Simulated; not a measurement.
# GaSiP (triplet): wave-function methods side by side at distance Ga1–Si2 = 2.290 Å, cc-pVDZ, part 2 of 2

Gaussian basis; cc-pVDZ, core rule «outside noble gas», up to 24 orbitals frozen. Earlier steps stand in the parts before.

## (8) CCSDT(Q) on UHF

Contents of in.yaml:

```yaml
crystal:
  periodic: [false, false, false]
  atoms:
    - {symbol: Ga, position_ang: [0.000000, 0.000000, 2.228767]}
    - {symbol: Si, position_ang: [0.000000, 0.000000, -0.061233]}
    - {symbol: P, position_ang: [0.000000, 0.000000, -2.167533]}
basis:
  gaussian: {orbitals: cc-pVDZ}
magnetization: {spin_polarized: true, initial_magnetization: 2}
correlation: {method: ccsdt_q, electrons: outside_noble_gas}
```

Command:

```bash
$ dft run in.yaml --threads 1 --pin off --events-out ev --progress --plain --max-ram 2393MiB
```

Standard output, cut to the lines that bear on the results:

```text
Functional definition: HF
  name "HF"
  cite "Fock, Z. Phys. 61, 126 (1930) doi:10.1007/BF01340294"
  parent pbe
[...]
1195 factors; integrals over basis functions are off by at most 1.5e-7 eV
[...]
mean field -69465.41681107 eV, -2552.8069824563 hartree, gradient 3.4e-6 eV, S^2 2.564452; 27 other end points of the search recorded, 0 dependent functions left out
determinant -69465.41681107 eV, -2552.8069824563 hartree, with singles and doubles -69471.93106265 eV, -2553.0463767863 hartree
determinant -69465.37741011 eV, -2552.8055344976 hartree, with singles and doubles -69471.88897653 eV, -2553.0448301497 hartree
determinant -69465.11309630 eV, -2552.7958211444 hartree, with singles and doubles -69471.67702580 eV, -2553.0370411041 hartree
determinant -69464.91954689 eV, -2552.7887083345 hartree, with singles and doubles -69471.63839614 eV, -2553.0356214905 hartree
[...]
determinant -69464.60195689 eV, -2552.7770371173 hartree, with singles and doubles -69471.76637299 eV, -2553.0403245528 hartree
determinant -69465.19281751 eV, -2552.7987508447 hartree, with singles and doubles -69471.97344322 eV, -2553.0479342435 hartree
determinant -69465.19281751 eV, -2552.7987508447 hartree, with singles and doubles -69471.97961329 eV, -2553.0481609892 hartree
24 core orbitals not correlated: weight in the atoms' cores, before any rotation towards them, 0.999 or more for the frozen orbitals, at most 0.001 for the correlated occupied ones
reference -69465.41681107 eV, -2552.8069824563 hartree; 7, 5 occupied and 32, 34 virtual orbitals, 1195 factors
second order -5.12529225 eV of doubles, -0.00000000 eV of singles
cycle   1  -5.90755756 eV  change   -7.8e-1 eV  update   1.2e-1
[...]
cycle  34  -7.13917818 eV  change    2.9e-7 eV  update   3.9e-7
perturbative correction -0.15290475 eV, -0.0056191460 hartree
WARN: these amplitudes may be one of several solutions (largest doubles amplitude 0.63, level shift 0.00 eV)
Total energy: -69472.70889401 eV, -2553.0749615614 hartree
```

Run time: 3.3 min. Hardware: 1 thread of Arm Neoverse V1, shared host; peak memory 0.51 GiB.

From the report: ⟨S²⟩ of the determinant 2.564 (pure triplet: 2.00); correlation -7.2921 eV; T1 0.088; largest double amplitude 0.63. The determinant is far from a pure spin state, so its energy mixes those of several spin states (harmless only where they are near-degenerate, as at dissociation). The report flags that the cluster equations may have other roots.

## (9) CASSCF and MRCISD+Q, 4 electrons in 4 orbitals

in.yaml, as its differences from that of step 8:

```diff
@@ -8,3 +8,3 @@
   gaussian: {orbitals: cc-pVDZ}
-magnetization: {spin_polarized: true, initial_magnetization: 2}
-correlation: {method: ccsdt_q, electrons: outside_noble_gas}
+magnetization: {spin_polarized: false, initial_magnetization: 2}
+correlation: {method: fic_mrcisd_q, electrons: outside_noble_gas, active_space: {window: {electrons: 4, orbitals: 4}}}
```

Same command.

Standard output, cut to the lines that bear on the results:

```text
Functional definition: HF
  name "HF"
  cite "Fock, Z. Phys. 61, 126 (1930) doi:10.1007/BF01340294"
  parent pbe
[...]
701 factors; integrals over basis functions are off by at most 7.7e-4 eV
[...]
mean field -69465.00829267 eV, -2552.7919696819 hartree, gradient 2.7e-6 eV, S^2 2.000000; 13 other end points of the search recorded, 0 dependent functions left out
reference -69465.00829267 eV, -2552.7919696819 hartree; 31, 29 occupied and 32, 34 virtual orbitals, 701 factors
state -69465.87425886 eV, -2552.8237933525 hartree
contracted CI cycle   1: correlation 0.00000000 eV, 0.0000000000 hartree, residual 1.57e1 eV
contracted CI cycle   2: correlation -5.54846766 eV, -0.2039024257 hartree, residual 2.43e0 eV
contracted CI cycle   3: correlation -5.70820314 eV, -0.2097725963 hartree, residual 6.01e-1 eV
[...]
contracted CI cycle   3: correlation -5.89968830 eV, -0.2168095459 hartree, residual 9.71e-1 eV
contracted CI cycle   4: correlation -5.92887249 eV, -0.2178820452 hartree, residual 3.41e-1 eV
contracted CI cycle   5: correlation -5.93297650 eV, -0.2180328649 hartree, residual 1.27e-1 eV
contracted CI cycle   6: correlation -5.93348079 eV, -0.2180513970 hartree, residual 4.62e-2 eV
contracted CI cycle   7: correlation -5.93354606 eV, -0.2180537958 hartree, residual 1.67e-2 eV
contracted CI cycle   8: correlation -5.93355492 eV, -0.2180541214 hartree, residual 5.96e-3 eV
contracted CI cycle   9: correlation -5.93355604 eV, -0.2180541627 hartree, residual 2.17e-3 eV
contracted CI cycle  10: correlation -5.93355618 eV, -0.2180541679 hartree, residual 7.59e-4 eV
state -69465.05701980 eV, -2552.7937603708 hartree; corrected -69472.01410352 eV, -2553.0494284818 hartree
state -69465.87425886 eV, -2552.8237933525 hartree; corrected -69472.47859151 eV, -2553.0664981008 hartree
Total energy: -69472.47859151 eV, -2553.0664981008 hartree
```

Wall time 28 s (1 thread of Arm Neoverse V1, shared host).

From the report: 20 determinants; active occupations 1.40, 1.40, 0.60, 0.60.

## (10) CASSCF and NEVPT2, 4 electrons in 4 orbitals

in.yaml, as its differences from that of step 9:

```diff
@@ -9,2 +9,2 @@
 magnetization: {spin_polarized: false, initial_magnetization: 2}
-correlation: {method: fic_mrcisd_q, electrons: outside_noble_gas, active_space: {window: {electrons: 4, orbitals: 4}}}
+correlation: {method: sc_nevpt2, electrons: outside_noble_gas, active_space: {window: {electrons: 4, orbitals: 4}}}
```

The command is unchanged.

Standard output, cut to the lines that bear on the results:

```text
Functional definition: HF
  name "HF"
  cite "Fock, Z. Phys. 61, 126 (1930) doi:10.1007/BF01340294"
  parent pbe
[...]
701 factors; integrals over basis functions are off by at most 7.7e-4 eV
[...]
mean field -69465.00829267 eV, -2552.7919696819 hartree, gradient 2.7e-6 eV, S^2 2.000000; 13 other end points of the search recorded, 0 dependent functions left out
reference -69465.00829267 eV, -2552.7919696819 hartree; 31, 29 occupied and 32, 34 virtual orbitals, 701 factors
state -69465.87425886 eV, -2552.8237933525 hartree
state -69465.87425886 eV, -2552.8237933525 hartree; corrected -69471.30236753 eV, -2553.0232726668 hartree
state -69465.41327437 eV, -2552.8068524848 hartree
state -69465.41327437 eV, -2552.8068524848 hartree; corrected -69470.85951749 eV, -2553.0069982278 hartree
state -69465.87425886 eV, -2552.8237933525 hartree; corrected -69471.30236753 eV, -2553.0232726668 hartree
state -69465.05701980 eV, -2552.7937603708 hartree
state -69465.05701980 eV, -2552.7937603708 hartree; corrected -69470.92789104 eV, -2553.0095109096 hartree
state -69465.87425886 eV, -2552.8237933525 hartree; corrected -69471.30236753 eV, -2553.0232726668 hartree
Total energy: -69471.30236753 eV, -2553.0232726668 hartree
```

Run time: 27 s. Hardware: 1 thread of Arm Neoverse V1, shared host.

From the report: 20 determinants; active occupations 1.40, 1.40, 0.60, 0.60.

## (11) CASSCF and NEVPT2, 10 electrons in 11 orbitals

in.yaml, as its differences from that of step 10:

```diff
@@ -9,2 +9,2 @@
 magnetization: {spin_polarized: false, initial_magnetization: 2}
-correlation: {method: sc_nevpt2, electrons: outside_noble_gas, active_space: {window: {electrons: 4, orbitals: 4}}}
+correlation: {method: sc_nevpt2, electrons: outside_noble_gas, active_space: {window: {electrons: 10, orbitals: 11}, shells: [{species: Ga, l: s, shell: 4}, {species: Ga, l: p, shell: 4}, {species: P, l: p, shell: 3}, {species: Si, l: s, shell: 3}, {species: Si, l: p, shell: 3}]}}
```

Same command.

Standard output, cut to the lines that bear on the results:

```text
Functional definition: HF
  name "HF"
  cite "Fock, Z. Phys. 61, 126 (1930) doi:10.1007/BF01340294"
  parent pbe
[...]
1195 factors; integrals over basis functions are off by at most 1.5e-7 eV
[...]
mean field -69465.00835973 eV, -2552.7919721465 hartree, gradient 3.0e-6 eV, S^2 2.000000; 13 other end points of the search recorded, 0 dependent functions left out
reference -69465.00835973 eV, -2552.7919721465 hartree; 31, 29 occupied and 32, 34 virtual orbitals, 1195 factors
state -69467.76508198 eV, -2552.8932798205 hartree
state -69467.76508198 eV, -2552.8932798205 hartree; corrected -69471.60784882 eV, -2553.0344988969 hartree
Total energy: -69471.60784882 eV, -2553.0344988969 hartree
Checks for a lower state left out: starts, orbital_swaps
```

Run time: 46 s. Hardware: 1 thread of Arm Neoverse V1, shared host; peak memory 0.28 GiB.

From the report: 53,484 determinants; active occupations 1.97, 1.96, 1.90, 1.42, 1.42, 0.58, 0.58, 0.06, 0.05, 0.05, 0.01.

## (12) How many determinants matter

Natural occupations of the CASSCF valence state about the gap (report; correlated orbitals 1 to 10): 1.975, 1.961, 1.903, 1.419, 1.419, 0.579, 0.579, 0.057, 0.047, 0.047. The count of effectively unpaired electrons, Σ n²(2 − n)², is 2.79; a single determinant of this spin has 2.

## (13) Misses and costs

No level here is safe as a reference; RCCSDT(Q) serves as a yardstick only. Rows without a time come out of other runs: HF, MP2 and CCSD of CCSD(T), CCSDT of CCSDT(Q), CASSCF and MRCISD of the multireference runs.

Differences are taken before rounding.

```
        method  energy from the lowest RHF (meV)  from RCCSDT(Q) (meV)     time
           RHF                               0.0               +7678.2         
           UHF                            -408.4               +7269.7         
          RMP2                           -5881.1               +1797.0         
          UMP2                           -5533.7               +2144.4         
         RCCSD                           -6968.7                +709.4         
         UCCSD                           -6953.0                +725.1         
      RCCSD(T)                           -7368.7                +309.4     53 s
      UCCSD(T)                           -7321.0                +357.2     93 s
       BCCD(T)                           -7364.2                +314.0     58 s
        RCCSDT                           -7552.2                +125.9         
        UCCSDT                           -7547.7                +130.5         
     RCCSDT(Q)                           -7678.2                     0  2.2 min
     UCCSDT(Q)                           -7700.6                 -22.4  3.3 min
   CASSCF pair                            -866.0               +6812.2         
   NEVPT2 pair                           -6294.1               +1384.1     27 s
   MRCISD pair                           -6585.3               +1092.8         
 MRCISD+Q pair                           -7470.3                +207.9     28 s
CASSCF valence                           -2756.8               +4921.4         
NEVPT2 valence                           -6599.6               +1078.6     46 s
```

Among the levels timed on like hardware and quicker than the yardstick, those that no quicker one beats, quickest first: NEVPT2 pair (27 s, +1384.1 meV); MRCISD+Q pair (28 s, +207.9 meV).

Not comparable, so not listed: CISD (they don't share determinant, frozen orbitals or solution with the rows shown, or repeat one).

The program flags RCCSDT(Q), UCCSDT(Q) as in doubt (see the logs), so the zero of the table is itself unsure.

## (14) What came out

The summary covers parts 1 to 2.

| quantity | value |
| --- | --- |
| RCCSDT(Q) below the RHF energy | -7.6782 eV |
| RMP2 from RCCSDT(Q) | +1797.0 meV |
| UMP2 from RCCSDT(Q) | +2144.4 meV |
| RCCSD from RCCSDT(Q) | +709.4 meV |
| RCCSD(T) from RCCSDT(Q) | +309.4 meV |
| UCCSD(T) from RCCSDT(Q) | +357.2 meV |
| UCCSDT(Q) from RCCSDT(Q) | -22.4 meV |
| NEVPT2 pair from RCCSDT(Q) | +1384.1 meV |
| MRCISD+Q pair from RCCSDT(Q) | +207.9 meV |
| NEVPT2 valence from RCCSDT(Q) | +1078.6 meV |
| T1 diagnostic | 0.031 |
| effectively unpaired electrons | 2.79 |

**Reading.** RCCSD(T) misses by +309.4 meV, 4.0 % of the correlation energy. CCSD(T) misses by +309.4 meV on the restricted determinant and by +357.2 meV on the unrestricted one; the two need not hold the same state or core. Warnings: spin contamination.
